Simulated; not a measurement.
# ScAl: a two-dimensional strain map

The task, for ScAl: map the energy over biaxial and axial strain.

Computed with an electronic-structure code (DFT PBE, scalar-relativistic, plane waves, PAW, unless a step's input says otherwise).

2 further runs of the same task are left out: 1 that didn't finish, 1 set aside as unsound or not needed.

**1. The structure to begin with**

It takes space group Pm-3m (No. 221, cubic). The conventional cell has a = 3.370 Å, b = 3.370 Å, c = 3.370 Å, α = 90.00°, β = 90.00°, γ = 90.00°. Around Sc (site symmetry m-3m) lie 8 Al at 2.92 Å. Around Al (site symmetry m-3m) lie 8 Sc at 2.92 Å.

As a file:

```
CELL_PARAMETERS angstrom
3.37035 0.00000 0.00000
0.00000 3.37035 0.00000
0.00000 0.00000 3.37035
ATOMIC_POSITIONS crystal
Sc 0.50000 0.50000 0.50000
Al 0.00000 0.00000 0.00000
```

It goes back to an entry of the Materials Project, which need not be the stable form.

No relaxation comes first: the listed cell is the starting point.

**2. The reference cell**

Reference values: F = -2674.2140 eV; pressure 0.61 GPa; largest force 0.000 eV/Å; gap on the mesh none (metal). It was computed beforehand with the settings of the runs below.

**3. The scan: a two-dimensional strain map**

The cell is strained by p along both x and y and by q along z, with fractional coordinates fixed.

**4. At p = -0.030, q = -0.030**

Contents of input.yaml:

```yaml
crystal:
  lattice:
    - [3.2692385009, 0.0, 0.0]
    - [0.0, 3.2692385009, 0.0]
    - [0.0, 0.0, 3.2692385009]
  atoms:
    - { symbol: Sc, position: [0.5, 0.5, 0.5] }
    - { symbol: Al, position: [0.0, 0.0, 0.0] }
basis:
  ecutwfc: 420
kpoints:
  mp_grid: { grid: [14, 14, 14] }
hamiltonian:
  xc: pbe
scf:
  occupations: { method: gaussian, width: 0.15 }
output:
  forces: true
  stress: true
  eigenvalues: true
```

Run with:

```console
dft run input.yaml --threads 1 --pin off --max-ram 2560MiB --backend cpu --events-out ev --progress --plain --runs-dir out
```

What it wrote (excerpt; [...] marks lines left out):

```text
Warning: RAYON_NUM_THREADS=1 ignored (pool sized by the plan → 1); use --threads N
[...]
Pseudopotentials: kind: paw
Pseudopotential: Sc, paw, valence charge 11, recommended cutoff 420 eV (normal), Sc.paw
Pseudopotential: Al, paw, valence charge 3, recommended cutoff 420 eV (normal), Al.paw
Functional definition: PBE
[...]
Crystal: 2 atoms, lattice volume = 34.941 Å³
Basis set: ecut = 420 eV, 691 PW (Γ), exchange–correlation on 48×48×48 points (8 copies of the dense FFT grid, shifted against one another)
Bands: 11, of which v1, the nominal top of the filled ones, is band 7 counted from 1 (6 counted from 0)
Symmetry: 48 space group operations
Space group: Pm-3m (ITA 221), of the structure as read, at distance tolerance 3.3e-5 Å
[...]
SCF converged after 6 iterations
Free energy (F): -2674.118181 eV
[...]
E sigma→0 (E₀):  -2674.114306 eV
Entropy (-TS):   -0.007750 eV (-3.875 meV/atom)
Fermi energy:    10.717611 eV
[...]
--- Forces (eV/Å), atoms counted from 1 ---
  atom   1  Sc     0.00000000     0.00000000     0.00000000
  atom   2  Al    -0.00000000     0.00000000    -0.00000000
[...]
--- Stress (GPa, compression-positive) ---
        9.216695       0.000000       0.000000
       -0.000000       9.216695       0.000000
        0.000000       0.000000       9.216695
  P = ⅓ Tr σ = 9.2167 GPa (92.167 kbar)
--- Band table (eV; the first three rows and the last of 120) ---
  k-point 0: bands = ["-38.4807", "-17.0607", "-17.0607", "-17.0607", "1.8966", "9.8819", "9.8819", "13.6967", "13.6967", "13.6967", "14.8423"]
[...]
```

Wall time 2.5 s (1 thread of Intel Xeon at 2.70GHz, shared host); peak memory 0.36 GiB.

**5. A run with other settings**

Changes to input.yaml since step 4:

```diff
@@ -16,5 +16,7 @@
   occupations: { method: gaussian, width: 0.15 }
+  mixing: { algorithm: broyden, beta: 1.0, ndim: 1, preconditioner: none }
+  max_iter: 100
 output:
   forces: true
+  eigenvalues: true
   stress: true
-  eigenvalues: true
```

Run with:

```console
dft run input.yaml --threads 1 --pin off --max-ram 2560MiB --backend cpu --events-out ev --progress --plain --runs-dir out
```

What it wrote (excerpt; [...] marks lines left out):

```text
Warning: RAYON_NUM_THREADS=1 ignored (pool sized by the plan → 1); use --threads N
[...]
[... 4 set-up lines as earlier in the session ...]
[...]
Crystal: 2 atoms, lattice volume = 34.941 Å³
[...]
  atom   1  Sc     0.00000000    -0.00000000    -0.00000000
  atom   2  Al    -0.00000000     0.00000000     0.00000000
[...]
--- Stress (GPa, compression-positive) ---
        9.216727      -0.000000      -0.000000
        0.000000       9.216727       0.000000
        0.000000       0.000000       9.216727
  P = ⅓ Tr σ = 9.2167 GPa (92.167 kbar)
--- Band table (eV; the first three rows and the last of 120) ---
  k-point 0: bands = ["-38.4807", "-17.0607", "-17.0607", "-17.0607", "1.8966", "9.8819", "9.8819", "13.6967", "13.6967", "13.6967", "14.8423"]
[...]
```

It took 2.8 s on 1 thread of Intel Xeon at 2.70GHz, shared host; peak memory 0.35 GiB.

**6. Can this result be trusted?**

The program finished normally. That alone doesn't make the input a sound one.

In the input, scf.mixing.algorithm is broyden; scf.mixing.beta is 1.0; scf.mixing.ndim is 1; scf.mixing.preconditioner is none. What could go wrong: mixing too aggressive. No harm here: the energy lies within 1 meV an atom of the sound run's. Several mixing settings were changed at once, so this run can't tell how much each is to blame.

To undo it: delete scf.mixing.algorithm, scf.mixing.beta, scf.mixing.ndim and scf.mixing.preconditioner (the default then holds).

```
    run     ending  energy change  pressure (GPa)  gap (eV)  force (eV/Å)  cycles   time
 step 4  converged              0             9.2      0.00          0.00       6  2.5 s
altered  converged   0.0 meV/atom             9.2      0.00          0.00       7  2.8 s
```

The changed mixing doesn't alter the result here (within 0.5 meV/atom). Cost: 7 SCF cycles against 6.

**7. p = -0.030, q = 0.000**

Changes to input.yaml since step 4:

```diff
@@ -4,3 +4,3 @@
     - [0.0, 3.2692385009, 0.0]
-    - [0.0, 0.0, 3.2692385009]
+    - [0.0, 0.0, 3.37034897]
   atoms:
```

Run with:

```console
dft run input.yaml --threads 1 --pin off --max-ram 2560MiB --backend cpu --events-out ev --progress --plain --runs-dir out
```

What it wrote (excerpt; [...] marks lines left out):

```text
[...]
SCF converged after 6 iterations
Free energy (F): -2674.167533 eV
[...]
E sigma→0 (E₀):  -2674.163562 eV
Entropy (-TS):   -0.007942 eV (-3.971 meV/atom)
Fermi energy:    10.348207 eV
[...]
--- Forces (eV/Å), atoms counted from 1 ---
  atom   1  Sc     0.00000000     0.00000000     0.00000000
  atom   2  Al    -0.00000000    -0.00000000     0.00000000
[...]
--- Stress (GPa, compression-positive) ---
        6.266887       0.000000       0.000000
        0.000000       6.266887       0.000000
        0.000000       0.000000       5.556768
  P = ⅓ Tr σ = 6.0302 GPa (60.302 kbar)
--- Band table (eV; the first three rows and the last of 288) ---
  k-point 0: bands = ["-38.9369", "-17.5439", "-17.5040", "-17.5040", "1.6419", "9.5238", "9.6132", "13.1824", "13.1824", "13.3466", "13.8421"]
[...]
```

It took 5 s on 1 thread of Intel Xeon at 2.70GHz, shared host; peak memory 0.42 GiB.

**8. A run with other settings**

Changes to input.yaml since step 7:

```diff
@@ -16,5 +16,7 @@
   occupations: { method: gaussian, width: 0.15 }
+  max_iter: 60
 output:
   forces: true
+  eigenvalues: true
   stress: true
-  eigenvalues: true
+total_charge: 6
```

Run with:

```console
dft run input.yaml --threads 1 --pin off --max-ram 2560MiB --backend cpu --events-out ev --progress --plain --runs-dir out
```

What it wrote (excerpt; [...] marks lines left out):

```text
Warning: RAYON_NUM_THREADS=1 ignored (pool sized by the plan → 1); use --threads N
[...]
[... 4 set-up lines as earlier in the session ...]
[...]
Crystal: 2 atoms, lattice volume = 36.022 Å³
[...]
--- Forces (eV/Å), atoms counted from 1 ---
  atom   1  Sc     0.00000000    -0.00000000     0.00000000
  atom   2  Al    -0.00000000    -0.00000000     0.00000000
[...]
--- Stress (GPa, compression-positive) ---
      204.261551       0.000000       0.000000
        0.000000     204.261551       0.000000
        0.000000       0.000000     203.447274
  P = ⅓ Tr σ = 203.9901 GPa (2039.901 kbar)
--- Band table (eV; the first three rows and the last of 288) ---
  k-point 0: bands = ["-39.0704", "-17.6436", "-17.6237", "-17.6237", "6.1150", "12.0676", "12.0972", "14.0453"]
[...]
```

Run time: 8.6 s. Hardware: 1 thread of Intel Xeon at 2.70GHz, shared host; peak memory 0.4 GiB.

**9. A look at that input**

The run converged and reported no error. It gives a pressure of 204 GPa, far from the sound run.

The suspect setting: total_charge is 6. The typed charge changes the electron count, so this is no longer the system that was meant.

To undo it: delete total_charge (the default then holds).

```
    run     ending   energy change  pressure (GPa)  gap (eV)  force (eV/Å)  cycles   time
 step 7  converged               -             6.0      0.00          0.00       6    5 s
altered  converged  not comparable           204.0     23.71          0.00       8  8.6 s
```

After a change of charge the difference of the totals has no physical meaning; the pressure goes from 6.0 to 204.0 GPa and a gap of 23.71 eV opens on the mesh. A charged periodic cell is neutralised by a uniform background, so its energy and pressure also depend on the cell's size. Cost: 8 SCF cycles against 6, 8.6 s against 5 s.

**10. p = -0.030, q = 0.030**

Changes to input.yaml since step 7:

```diff
@@ -4,3 +4,3 @@
     - [0.0, 3.2692385009, 0.0]
-    - [0.0, 0.0, 3.37034897]
+    - [0.0, 0.0, 3.4714594391]
   atoms:
```

Run with:

```console
dft run input.yaml --threads 1 --pin off --max-ram 2560MiB --backend cpu --events-out ev --progress --plain --runs-dir out
```

What it wrote (excerpt; [...] marks lines left out):

```text
[...]
SCF converged after 6 iterations
Free energy (F): -2674.194667 eV
[...]
E sigma→0 (E₀):  -2674.190453 eV
Entropy (-TS):   -0.008427 eV (-4.214 meV/atom)
Fermi energy:    9.990547 eV
[...]
--- Forces (eV/Å), atoms counted from 1 ---
  atom   1  Sc     0.00000000    -0.00000000     0.00000000
  atom   2  Al    -0.00000000     0.00000000     0.00000000
[...]
--- Stress (GPa, compression-positive) ---
        3.679617       0.000000       0.000000
        0.000000       3.679617       0.000000
        0.000000       0.000000       2.593602
  P = ⅓ Tr σ = 3.3176 GPa (33.176 kbar)
--- Band table (eV; the first three rows and the last of 288) ---
  k-point 0: bands = ["-39.3732", "-18.0005", "-17.9279", "-17.9279", "1.4028", "9.1779", "9.3520", "12.7050", "12.7050", "12.9265", "13.0057"]
[...]
```

Run time: 5 s. Hardware: 1 thread of Intel Xeon at 2.70GHz, shared host; peak memory 0.42 GiB.

**11. Point p = 0.000, q = -0.030**

Changes to input.yaml since step 10:

```diff
@@ -2,5 +2,5 @@
   lattice:
-    - [3.2692385009, 0.0, 0.0]
-    - [0.0, 3.2692385009, 0.0]
-    - [0.0, 0.0, 3.4714594391]
+    - [3.37034897, 0.0, 0.0]
+    - [0.0, 3.37034897, 0.0]
+    - [0.0, 0.0, 3.2692385009]
   atoms:
```

Run with:

```console
dft run input.yaml --threads 1 --pin off --max-ram 2560MiB --backend cpu --events-out ev --progress --plain --runs-dir out
```

What it wrote (excerpt; [...] marks lines left out):

```text
[...]
SCF converged after 6 iterations
Free energy (F): -2674.198789 eV
[...]
E sigma→0 (E₀):  -2674.194543 eV
Entropy (-TS):   -0.008491 eV (-4.245 meV/atom)
Fermi energy:    9.990667 eV
[...]
--- Forces (eV/Å), atoms counted from 1 ---
  atom   1  Sc    -0.00000000     0.00000000     0.00000000
  atom   2  Al     0.00000000     0.00000000     0.00000000
[...]
--- Stress (GPa, compression-positive) ---
        2.869844       0.000000       0.000000
        0.000000       2.869844       0.000000
        0.000000       0.000000       3.780708
  P = ⅓ Tr σ = 3.1735 GPa (31.735 kbar)
--- Band table (eV; the first three rows and the last of 288) ---
  k-point 0: bands = ["-39.3852", "-17.9790", "-17.9790", "-17.9408", "1.3984", "9.2242", "9.3004", "12.6723", "12.8394", "12.8394", "13.5899"]
[...]
```

Wall time 5 s (1 thread of Intel Xeon at 2.70GHz, shared host); peak memory 0.42 GiB.

**12. Variant: scf.algorithm density_mixing**

Changes to input.yaml since step 11:

```diff
@@ -16,5 +16,6 @@
   occupations: { method: gaussian, width: 0.15 }
+  algorithm: density_mixing
 output:
   forces: true
+  eigenvalues: true
   stress: true
-  eigenvalues: true
```

Run with:

```console
dft run input.yaml --threads 1 --pin off --max-ram 2560MiB --backend cpu --events-out ev --progress --plain --runs-dir out
```

What it wrote (excerpt; [...] marks lines left out):

```text
Warning: RAYON_NUM_THREADS=1 ignored (pool sized by the plan → 1); use --threads N
[...]
[... 4 set-up lines as earlier in the session ...]
[...]
Crystal: 2 atoms, lattice volume = 37.136 Å³
[...]
  atom   1  Sc    -0.00000000     0.00000000     0.00000000
  atom   2  Al     0.00000000     0.00000000     0.00000000
[...]
--- Stress (GPa, compression-positive) ---
        2.869844       0.000000       0.000000
        0.000000       2.869844       0.000000
        0.000000       0.000000       3.780708
  P = ⅓ Tr σ = 3.1735 GPa (31.735 kbar)
--- Band table (eV; the first three rows and the last of 288) ---
  k-point 0: bands = ["-39.3852", "-17.9790", "-17.9790", "-17.9408", "1.3984", "9.2242", "9.3004", "12.6723", "12.8394", "12.8394", "13.5899"]
[...]
```

Wall time 5 s (1 thread of Intel Xeon at 2.70GHz, shared host); peak memory 0.42 GiB.

```
    run     ending  energy change  pressure (GPa)  gap (eV)  force (eV/Å)  cycles  time
step 11  converged              0             3.2      0.00          0.00       6   5 s
variant  converged   0.0 meV/atom             3.2      0.00          0.00       6   5 s
```

Energy and cycle count are those of the reference, so the change (solver) left the result and the number of cycles as they were.

**13. At p = 0.000, q = 0.030**

Changes to input.yaml since step 11:

```diff
@@ -4,3 +4,3 @@
     - [0.0, 3.37034897, 0.0]
-    - [0.0, 0.0, 3.2692385009]
+    - [0.0, 0.0, 3.4714594391]
   atoms:
```

Run with:

```console
dft run input.yaml --threads 1 --pin off --max-ram 2560MiB --backend cpu --events-out ev --progress --plain --runs-dir out
```

What it wrote (excerpt; [...] marks lines left out):

```text
[...]
SCF converged after 6 iterations
Free energy (F): -2674.209259 eV
[...]
E sigma→0 (E₀):  -2674.204513 eV
Entropy (-TS):   -0.009490 eV (-4.745 meV/atom)
Fermi energy:    9.308207 eV
[...]
--- Forces (eV/Å), atoms counted from 1 ---
  atom   1  Sc     0.00000000     0.00000000     0.00000000
  atom   2  Al    -0.00000000    -0.00000000     0.00000000
[...]
--- Stress (GPa, compression-positive) ---
       -1.403518       0.000000       0.000000
        0.000000      -1.403518       0.000000
        0.000000       0.000000      -1.847501
  P = ⅓ Tr σ = -1.5515 GPa (-15.515 kbar)
--- Band table (eV; the first three rows and the last of 288) ---
  k-point 0: bands = ["-40.2466", "-18.8486", "-18.8169", "-18.8169", "0.9462", "8.6377", "8.7114", "11.8695", "11.8695", "12.0103", "12.4509"]
[...]
```

Wall time 5.3 s (1 thread of Intel Xeon at 2.70GHz, shared host); peak memory 0.42 GiB.

(Continued in part 2 of 4.)
